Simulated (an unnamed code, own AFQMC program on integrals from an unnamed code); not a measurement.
# WSi (singlet): quantum Monte Carlo beside coupled cluster at distance W1–Si2 = 2.623 Å, def2-SVP

Aim: compute WSi (singlet) with auxiliary-field quantum Monte Carlo on the same integrals as coupled cluster, and set the energies side by side.

Method: def2-SVP, frozen cores; program: unnamed code, Gaussian basis, and an in-house AFQMC program on its integrals; all values are calculated.

To be run: PBE (unrestricted); r2SCAN (unrestricted); PBE0 (unrestricted); B3LYP (unrestricted); wB97M-V (unrestricted); B2PLYP (unrestricted); CCSD(T) on RHF; CCSDT(Q) on RHF; Phaseless AFQMC, CISD trial on RHF; Free-projection AFQMC, single-determinant trial on RHF; UHF; CCSD(T) on UHF; Phaseless AFQMC, CISD trial on UHF.

21 further runs of the same task are left out: 3 for a known fault of the program, 18 that didn't finish.

## Step 1: The system

The geometry derives from a PBE0/def2-TZVP stationary point (not a proven minimum). One bond is set to the value named and the two fragments are kept rigid. No spin-orbit coupling is included. Elements past krypton take def2 core potentials.

2 atoms, charge 0, spin multiplicity 1.

Atoms are counted from 1 here; the program's logs count them from 0.

Bond lengths: W1–Si2 2.623 Å.

## Step 2: PBE (unrestricted)

File in.yaml:

```yaml
crystal:
  periodic: [false, false, false]
  atoms:
    - {symbol: W, position_ang: [0.000000, 0.000000, 0.000000]}
    - {symbol: Si, position_ang: [0.000000, 0.000000, 2.623000]}
basis:
  gaussian: {orbitals: def2-SVP}
magnetization: {spin_polarized: true, initial_magnetization: 0}
hamiltonian: {xc: {name: PBE}}
output: {orbitals: {seedname: orbitals}}
```

Command:

```sh
> dft run in.yaml --threads 1 --pin off --events-out ev --progress --plain --max-ram 1382MiB
```

Standard output:

```text
Functional definition: PBE
  name "PBE"
  cite "Perdew, Burke & Ernzerhof, Phys. Rev. Lett. 77, 3865 (1996) doi:10.1103/PhysRevLett.77.3865"
  parent pbe
  parameter kappa = 0.804
  parameter beta = 0.06672455060314922
  exchange = pbe_x(kappa = kappa, mu = beta*pi^2/3)
  correlation = pbe_c(beta = beta)
503 factors; their error is unknown
mean field evaluation 1: about -9688.1072 eV, gradient 1.9e1 eV
mean field evaluation 2: about -9616.2772 eV, gradient 7.6e1 eV
mean field evaluation 4: about -9669.9083 eV, gradient 4.0e1 eV
mean field evaluation 8: about -9690.4301 eV, gradient 3.1e0 eV
mean field evaluation 16: about -9691.3442 eV, gradient 2.4e0 eV
mean field evaluation 32: about -9691.5934 eV, gradient 1.3e-5 eV
mean field evaluation 64: about -9691.6174 eV, gradient 7.3e-1 eV
mean field evaluation 96: about -9690.5246 eV, gradient 1.5e0 eV
mean field evaluation 128: about -9658.2440 eV, gradient 5.9e1 eV
mean field evaluation 160: about -9690.5108 eV, gradient 1.3e-4 eV
mean field evaluation 192: about -9686.2758 eV, gradient 9.1e0 eV
mean field evaluation 224: about -9691.5675 eV, gradient 3.0e-1 eV
mean field evaluation 256: about -9688.5397 eV, gradient 1.8e0 eV
mean field evaluation 288: about -9689.9134 eV, gradient 5.2e0 eV
mean field evaluation 320: about -9691.5691 eV, gradient 9.5e-1 eV
mean field evaluation 352: about -9691.1172 eV, gradient 5.2e-1 eV
mean field -9691.59336172 eV, -356.1594868454 hartree, gradient 2.3e-6 eV, S^2 1.848975; 23 other end points of the search recorded, 0 dependent functions left out
reference -9691.59339188 eV, -356.1594879537 hartree; 14, 14 occupied and 36, 36 virtual orbitals, 503 factors
Total energy: -9691.59339188 eV, -356.1594879537 hartree
```

Run time: 32 s. Hardware: 1 thread of AMD EPYC 7R43 (Zen 3), shared host.

From the report: ⟨S²⟩ of the determinant 1.849 (pure singlet: 0.00). The determinant is far from a pure spin state, so its energy mixes those of several spin states (harmless only where they are near-degenerate, as at dissociation).

## Step 3: r2SCAN (unrestricted)

Changes to in.yaml since step 2:

```diff
@@ -8,3 +8,2 @@
 magnetization: {spin_polarized: true, initial_magnetization: 0}
-hamiltonian: {xc: {name: PBE}}
-output: {orbitals: {seedname: orbitals}}
+hamiltonian: {xc: {name: r2SCAN}}
```

The command is unchanged.

Standard output, shortened:

```text
Functional definition: r2SCAN
  name "r2SCAN"
  cite "Furness, Kaplan, Ning, Perdew & Sun, J. Phys. Chem. Lett. 11, 8208 (2020) doi:10.1021/acs.jpclett.0c02405"
  cite "Furness, Kaplan, Ning, Perdew & Sun, J. Phys. Chem. Lett. 11, 9248 (2020) doi:10.1021/acs.jpclett.0c03077"
  parent r2scan
[...]
503 factors; their error is unknown
[...]
mean field -9694.54157212 eV, -356.2678315790 hartree, gradient 3.0e-6 eV, S^2 2.328146; 32 other end points of the search recorded, 0 dependent functions left out
reference -9694.54158910 eV, -356.2678322032 hartree; 14, 14 occupied and 36, 36 virtual orbitals, 503 factors
Total energy: -9694.54158910 eV, -356.2678322032 hartree
```

Wall time 2.2 min (1 thread of AMD EPYC 7R43 (Zen 3), shared host).

From the report: ⟨S²⟩ of the determinant 2.328 (pure singlet: 0.00). The determinant is far from a pure spin state, so its energy mixes those of several spin states (harmless only where they are near-degenerate, as at dissociation).

## Step 4: PBE0 (unrestricted)

Changes to in.yaml since step 3:

```diff
@@ -8,2 +8,3 @@
 magnetization: {spin_polarized: true, initial_magnetization: 0}
-hamiltonian: {xc: {name: r2SCAN}}
+hamiltonian: {xc: {name: PBE0}}
+output: {orbitals: {seedname: orbitals}}
```

Launched as before.

Standard output, shortened:

```text
Functional definition: PBE0
  name "PBE0"
  cite "Adamo & Barone, J. Chem. Phys. 110, 6158 (1999) doi:10.1063/1.478522"
  cite "Perdew, Burke & Ernzerhof, Phys. Rev. Lett. 77, 3865 (1996) doi:10.1103/PhysRevLett.77.3865"
  parent pbe
[...]
483 factors; integrals over basis functions are off by at most 9.4e-4 eV
[...]
mean field -9690.58236984 eV, -356.1223335790 hartree, gradient 6.6e-6 eV, S^2 2.430760; 22 other end points of the search recorded, 0 dependent functions left out
reference -9690.58239316 eV, -356.1223344361 hartree; 14, 14 occupied and 36, 36 virtual orbitals, 483 factors
Total energy: -9690.58239316 eV, -356.1223344361 hartree
```

Wall time 43 s (1 thread of AMD EPYC 7R43 (Zen 3), shared host).

From the report: ⟨S²⟩ of the determinant 2.431 (pure singlet: 0.00). The determinant is far from a pure spin state, so its energy mixes those of several spin states (harmless only where they are near-degenerate, as at dissociation).

## Step 5: B3LYP (unrestricted)

Changes to in.yaml since step 4:

```diff
@@ -8,3 +8,2 @@
 magnetization: {spin_polarized: true, initial_magnetization: 0}
-hamiltonian: {xc: {name: PBE0}}
-output: {orbitals: {seedname: orbitals}}
+hamiltonian: {xc: {name: B3LYP}}
```

Same command.

Standard output, shortened:

```text
Functional definition: B3LYP
  name "B3LYP"
  cite "Stephens, Devlin, Chabalowski & Frisch, J. Phys. Chem. 98, 11623 (1994) doi:10.1021/j100096a001"
  cite "Becke, Phys. Rev. A 38, 3098 (1988) doi:10.1103/PhysRevA.38.3098"
  cite "Lee, Yang & Parr, Phys. Rev. B 37, 785 (1988) doi:10.1103/PhysRevB.37.785"
  cite "Vosko, Wilk & Nusair, Can. J. Phys. 58, 1200 (1980) doi:10.1139/p80-159"
[...]
483 factors; integrals over basis functions are off by at most 9.4e-4 eV
[...]
mean field -9695.47577791 eV, -356.3021630085 hartree, gradient 7.8e-6 eV, S^2 2.184063; 30 other end points of the search recorded, 0 dependent functions left out
reference -9695.47596137 eV, -356.3021697506 hartree; 14, 14 occupied and 36, 36 virtual orbitals, 483 factors
Total energy: -9695.47596137 eV, -356.3021697506 hartree
```

Run time: 44 s. Hardware: 1 thread of AMD EPYC 7R43 (Zen 3), shared host.

From the report: ⟨S²⟩ of the determinant 2.184 (pure singlet: 0.00). The determinant is far from a pure spin state, so its energy mixes those of several spin states (harmless only where they are near-degenerate, as at dissociation).

## Step 6: wB97M-V (unrestricted)

Changes to in.yaml since step 5:

```diff
@@ -8,2 +8,3 @@
 magnetization: {spin_polarized: true, initial_magnetization: 0}
-hamiltonian: {xc: {name: B3LYP}}
+hamiltonian: {xc: {name: wB97M-V}}
+output: {orbitals: {seedname: orbitals}}
```

The command is unchanged.

Standard output, shortened:

```text
Functional definition: wB97M-V
  name "wB97M-V"
  cite "Mardirossian & Head-Gordon, J. Chem. Phys. 144, 214110 (2016) doi:10.1063/1.4952647"
  cite "Becke, J. Chem. Phys. 107, 8554 (1997) doi:10.1063/1.475007"
  cite "Vydrov & Van Voorhis, J. Chem. Phys. 133, 244103 (2010) doi:10.1063/1.3521275"
  # Of w^i u^j: cxij and so on, Table III.
[...]
  gx(w, u) = 1 - cx + cx01*u + cx10*w
  gss(w, u) = css00 + css04*u^4 + css10*w + css20*w^2 + css43*w^4*u^3
  gos(w, u) = cos00 + cos10*w + (cos20 + cos21*u)*w^2 + (cos60 + cos61*u)*w^6
[...]
      + integral(e_c_pw_mod_opposite_spin*gos(b97_w_opposite, b97_u_opposite)) + vv10(b, c)
483 factors; integrals over basis functions are off by at most 9.4e-4 eV
148 factors; integrals over basis functions are off by at most 7.1e-4 eV
[...]
mean field -9690.76349693 eV, -356.1289898769 hartree, gradient 7.4e-6 eV, S^2 2.425036; 18 other end points of the search recorded, 0 dependent functions left out
reference -9690.76353075 eV, -356.1289911197 hartree; 14, 14 occupied and 36, 36 virtual orbitals, 483 factors
Total energy: -9690.76353075 eV, -356.1289911197 hartree
```

Wall time 2.3 min (1 thread of AMD EPYC 7R43 (Zen 3), shared host); peak memory 0.29 GiB.

From the report: ⟨S²⟩ of the determinant 2.425 (pure singlet: 0.00). The determinant is far from a pure spin state, so its energy mixes those of several spin states (harmless only where they are near-degenerate, as at dissociation).

## Step 7: B2PLYP (unrestricted)

Changes to in.yaml since step 6:

```diff
@@ -8,3 +8,3 @@
 magnetization: {spin_polarized: true, initial_magnetization: 0}
-hamiltonian: {xc: {name: wB97M-V}}
-output: {orbitals: {seedname: orbitals}}
+hamiltonian: {xc: {name: B2PLYP}}
+correlation: {electrons: outside_noble_gas}
```

The command is unchanged.

Standard output, shortened:

```text
Functional definition: B2PLYP
  name "B2PLYP"
  cite "Grimme, J. Chem. Phys. 124, 034108 (2006) doi:10.1063/1.2148954"
  cite "Becke, Phys. Rev. A 38, 3098 (1988) doi:10.1103/PhysRevA.38.3098"
  cite "Lee, Yang & Parr, Phys. Rev. B 37, 785 (1988) doi:10.1103/PhysRevB.37.785"
[...]
483 factors; integrals over basis functions are off by at most 9.4e-4 eV
[...]
mean field -9683.28872984 eV, -355.8542972529 hartree, gradient 2.2e-8 eV, S^2 2.684341; 20 other end points of the search recorded, 0 dependent functions left out
9 core orbitals not correlated: weight in the atoms' cores, before any rotation towards them, 1.000 or more for the frozen orbitals, at most 0.000 for the correlated occupied ones
reference -9683.28884628 eV, -355.8543015319 hartree; 5, 5 occupied and 36, 36 virtual orbitals, 483 factors
second order -6.52465428 eV of doubles, -0.00000000 eV of singles
Total energy: -9685.05050294 eV, -355.9190412200 hartree
```

It took 44 s on 1 thread of AMD EPYC 7R43 (Zen 3), shared host.

From the report: ⟨S²⟩ of the determinant 2.684 (pure singlet: 0.00). The determinant is far from a pure spin state, so its energy mixes those of several spin states (harmless only where they are near-degenerate, as at dissociation).

## Step 8: CCSD(T) on RHF

File in.yaml:

```yaml
crystal:
  periodic: [false, false, false]
  atoms:
    - {symbol: W, position_ang: [0.000000, 0.000000, 0.000000]}
    - {symbol: Si, position_ang: [0.000000, 0.000000, 2.623000]}
basis:
  gaussian: {orbitals: def2-SVP}
magnetization: {spin_polarized: false}
correlation: {method: ccsd_t, electrons: outside_noble_gas, hamiltonian_folder: ham}
```

Same command.

Standard output, shortened:

```text
Functional definition: HF
  name "HF"
  cite "Fock, Z. Phys. 61, 126 (1930) doi:10.1007/BF01340294"
  parent pbe
[...]
483 factors; integrals over basis functions are off by at most 9.4e-4 eV
[...]
mean field -9658.43220130 eV, -354.9408366774 hartree, gradient 1.1e-6 eV, S^2 0.000000; 35 other end points of the search recorded, 0 dependent functions left out; unrestricted orbitals would lower it
[...]
determinant -9658.43220130 eV, -354.9408366774 hartree, with singles and doubles -9664.99095643 eV, -355.1818664825 hartree
determinant -9658.40580505 eV, -354.9398666331 hartree, with singles and doubles -9665.76059090 eV, -355.2101500279 hartree
determinant -9658.38505917 eV, -354.9391042361 hartree, with singles and doubles -9664.95474253 eV, -355.1805356462 hartree
[...]
determinant -9658.01639694 eV, -354.9255561490 hartree, with singles and doubles -9665.76314248 eV, -355.2102437967 hartree
determinant -9658.02963154 eV, -354.9260425116 hartree, with singles and doubles -9665.47696153 eV, -355.1997268406 hartree
determinant -9658.02963154 eV, -354.9260425116 hartree, with singles and doubles -9665.56162323 eV, -355.2028381007 hartree
[...]
unrestricted determinant -9661.76931066 eV, -355.0634731844 hartree, S^2 3.5955
9 core orbitals not correlated: weight in the atoms' cores, before any rotation towards them, 0.999 or more for the frozen orbitals, at most 0.000 for the correlated occupied ones
reference -9658.10375071 eV, -354.9287663408 hartree; 5, 5 occupied and 36, 36 virtual orbitals, 483 factors
second order -6.65461080 eV of doubles, -0.00000000 eV of singles
cycle   1  -7.66852230 eV  change    4.8e-6 eV  update   3.8e-6
perturbative correction -1.07740393 eV, -0.0395938643 hartree
Total energy: -9666.84967694 eV, -355.2501732017 hartree
```

Wall time 24 s (1 thread of AMD EPYC 7R43 (Zen 3), shared host).

From the report: correlation -8.7459 eV; T1 0.142; largest double amplitude 0.23.

This run also writes the integrals to the folder ham.

## Step 9: CCSDT(Q) on RHF

Changes to in.yaml since step 8:

```diff
@@ -8,2 +8,2 @@
 magnetization: {spin_polarized: false}
-correlation: {method: ccsd_t, electrons: outside_noble_gas, hamiltonian_folder: ham}
+correlation: {method: ccsdt_q, electrons: outside_noble_gas}
```

The command is unchanged.

Standard output, shortened:

```text
Functional definition: HF
  name "HF"
  cite "Fock, Z. Phys. 61, 126 (1930) doi:10.1007/BF01340294"
  parent pbe
[...]
831 factors; integrals over basis functions are off by at most 1.1e-7 eV
[...]
mean field -9658.43221800 eV, -354.9408372911 hartree, gradient 4.5e-7 eV, S^2 0.000000; 35 other end points of the search recorded, 0 dependent functions left out; unrestricted orbitals would lower it
[...]
determinant -9658.43221800 eV, -354.9408372911 hartree, with singles and doubles -9664.99098073 eV, -355.1818673758 hartree
determinant -9658.40582348 eV, -354.9398673103 hartree, with singles and doubles -9665.76060193 eV, -355.2101504331 hartree
determinant -9658.38507663 eV, -354.9391048776 hartree, with singles and doubles -9664.95476970 eV, -355.1805366448 hartree
determinant -9658.34797639 eV, -354.9377414688 hartree, with singles and doubles -9665.34442150 eV, -355.1948560844 hartree
[...]
determinant -9658.02965766 eV, -354.9260434714 hartree, with singles and doubles -9665.47698482 eV, -355.1997276964 hartree
determinant -9658.02965766 eV, -354.9260434714 hartree, with singles and doubles -9665.56164315 eV, -355.2028388326 hartree
unrestricted determinant -9661.76932981 eV, -355.0634738879 hartree, S^2 3.5955
9 core orbitals not correlated: weight in the atoms' cores, before any rotation towards them, 0.999 or more for the frozen orbitals, at most 0.000 for the correlated occupied ones
reference -9658.10377487 eV, -354.9287672285 hartree; 5, 5 occupied and 36, 36 virtual orbitals, 831 factors
second order -6.65463583 eV of doubles, -0.00000000 eV of singles
cycle   1  -6.19358921 eV  change    4.6e-1 eV  update   3.1e-1
[...]
cycle  35  -8.76780957 eV  change   -2.1e-8 eV  update   7.3e-7
perturbative correction -0.50986165 eV, -0.0187370701 hartree
WARN: the results are in doubt because among natural orbitals full CI differs from the method by +0.162 eV
Total energy: -9667.38144609 eV, -355.2697153572 hartree
In doubt: among natural orbitals full CI differs from the method by +0.162 eV
```

Run time: 41 s. Hardware: 1 thread of AMD EPYC 7R43 (Zen 3), shared host.

From the report: correlation -9.2777 eV; T1 0.155; largest double amplitude 0.45. Mind the lines of doubt at the end of the log.

## Step 10: Phaseless AFQMC, CISD trial on RHF

It reads the integrals that the CCSD(T) run on this determinant wrote.

Command:

```sh
> afqmc ham --method phaseless --trial cisd --walkers 60 --populations 1 --least-time 40 --time-step 0.005 --steps-per-block 50 --equilibration-blocks 40 --max-blocks 300 --target-error 0.00038 --factor-cut 1e-05 --seed 8907 --release-times 0.24,0.6,1.2,2,3,4.2 --release-step 0.04 --release-every 4 --taylor-order 6
```

Standard output:

```text
orbitals 41  electrons 5 5  factors 325 of 483
reference energy -354.92876634 Eh
CCSD correlation -0.28181289 Eh in 19 cycles, weight of the determinant in the CISD state 0.5115
energy of the start -355.210579 Eh
 block  time / (1/Eh)  mean weight  energy / Eh
     1     0.250  0.9999  -355.205103
     2     0.500  1.0010  -355.209625
     3     0.750  0.9995  -355.210942
     4     1.000  0.9989  -355.219408
     5     1.250  1.0026  -355.222090
     6     1.500  1.0015  -355.223083
     7     1.750  0.9985  -355.212628
     8     2.000  1.0015  -355.226485
     9     2.250  1.0009  -355.228068
    10     2.500  1.0003  -355.225161
    17     4.250  1.0001  -355.228265
    25     6.250  0.9988  -355.224150
    33     8.250  0.9979  -355.222827
    41    10.250  0.9992  -355.251697
    49    12.250  0.9983  -355.237129
    57    14.250  0.9990  -355.231895
    65    16.250  1.0023  -355.250349
    73    18.250  1.0020  -355.248827
    81    20.250  0.9995  -355.218646
    89    22.250  1.0014  -355.254252
    97    24.250  1.0013  -355.234785
   105    26.250  0.9978  -355.227126
   113    28.250  0.9994  -355.232581
   121    30.250  0.9993  -355.229836
   129    32.250  1.0023  -355.248310
   137    34.250  1.0021  -355.220198
   145    36.250  1.0007  -355.250623
   153    38.250  1.0003  -355.212662
   161    40.250  1.0005  -355.212293
   169    42.250  1.0033  -355.216525
   177    44.250  1.0014  -355.267894
   185    46.250  0.9995  -355.331282
   193    48.250  0.9987  -355.253574
   201    50.250  0.9965  -355.237814
   209    52.250  1.0026  -355.202826
   217    54.250  1.0002  -355.235775
   225    56.250  0.9968  -355.246360
   233    58.250  1.0016  -355.237211
   241    60.250  1.0005  -355.239551
   249    62.250  0.9994  -355.222939
   257    64.250  0.9999  -355.244412
   265    66.250  1.0015  -355.253486
   273    68.250  0.9977  -355.218968
   281    70.250  0.9999  -355.219916
   289    72.250  0.9859  -355.276838
   297    74.250  1.0013  -355.244984
   305    76.250  1.0005  -355.237452
   313    78.250  1.0008  -355.229038
   321    80.250  1.0025  -355.237622
   329    82.250  1.0016  -355.293888
   337    84.250  1.0017  -355.255752
blocks merged  error / Eh  count
     1  0.001175  300
     2  0.001482  150
     4  0.001767  75
     8  0.002129  37
    16  0.002542  18
    32  0.002003  9
released: time / (1/Eh)  energy / Eh  error  mean overlap
  0.24  -355.239875  0.002260  0.9985
  0.60  -355.243745  0.002546  0.9842
  1.20  -355.250340  0.004084  0.9878
  2.00  -355.256084  0.005021  0.9917
  3.00  -355.250537  0.008349  1.0122
  4.20  -355.258354  0.021560  0.8064
energy -355.238418 +/- 0.002542 Eh
```

Energy -9666.5298 ± 0.0692 eV. The run doesn't count as converged. Caveats: constraint bias not in the error; error above the target.

## Step 11: Free-projection AFQMC, single-determinant trial on RHF (settings varied)

It reads the integrals that the CCSD(T) run on this determinant wrote.

Command:

```sh
> afqmc ham --method free --trial hf --walkers 100 --time-step 0.08 --max-blocks 120 --target-error 0.00076 --factor-cut 1e-05 --seed 5760 --times 0.0,0.16,0.4,0.8,1.2 --taylor-order 8
```

Standard output:

```text
orbitals 41  electrons 5 5  factors 325 of 483
reference energy -354.92876634 Eh
CCSD correlation -0.28181289 Eh in 19 cycles, weight of the determinant in the CISD state 0.5115
Error: the cluster equations did not converge
```

Hardware: 1 thread of AMD EPYC 7R43 (Zen 3), shared host.

No energy. The run doesn't count as converged.

## Step 12: UHF

File in.yaml:

```yaml
crystal:
  periodic: [false, false, false]
  atoms:
    - {symbol: W, position_ang: [0.000000, 0.000000, 0.000000]}
    - {symbol: Si, position_ang: [0.000000, 0.000000, 2.623000]}
basis:
  gaussian: {orbitals: def2-SVP}
magnetization: {spin_polarized: true, initial_magnetization: 0}
hamiltonian: {xc: hf}
output: {orbitals: {seedname: orbitals}}
```

Command:

```sh
> dft run in.yaml --threads 1 --pin off --events-out ev --progress --plain --max-ram 1382MiB
```

Standard output, shortened:

```text
Functional definition: HF
  name "HF"
  cite "Fock, Z. Phys. 61, 126 (1930) doi:10.1007/BF01340294"
  parent pbe
[...]
483 factors; integrals over basis functions are off by at most 9.4e-4 eV
[...]
mean field -9661.76931067 eV, -355.0634731847 hartree, gradient 5.7e-6 eV, S^2 3.595434; 21 other end points of the search recorded, 0 dependent functions left out
reference -9661.76931067 eV, -355.0634731847 hartree; 14, 14 occupied and 36, 36 virtual orbitals, 483 factors
Total energy: -9661.76931067 eV, -355.0634731847 hartree
```

It took 9 s on 1 thread of AMD EPYC 7R43 (Zen 3), shared host.

From the report: ⟨S²⟩ of the determinant 3.595 (pure singlet: 0.00). The determinant is far from a pure spin state, so its energy mixes those of several spin states (harmless only where they are near-degenerate, as at dissociation).

(Part 1 of 2 ends here.)
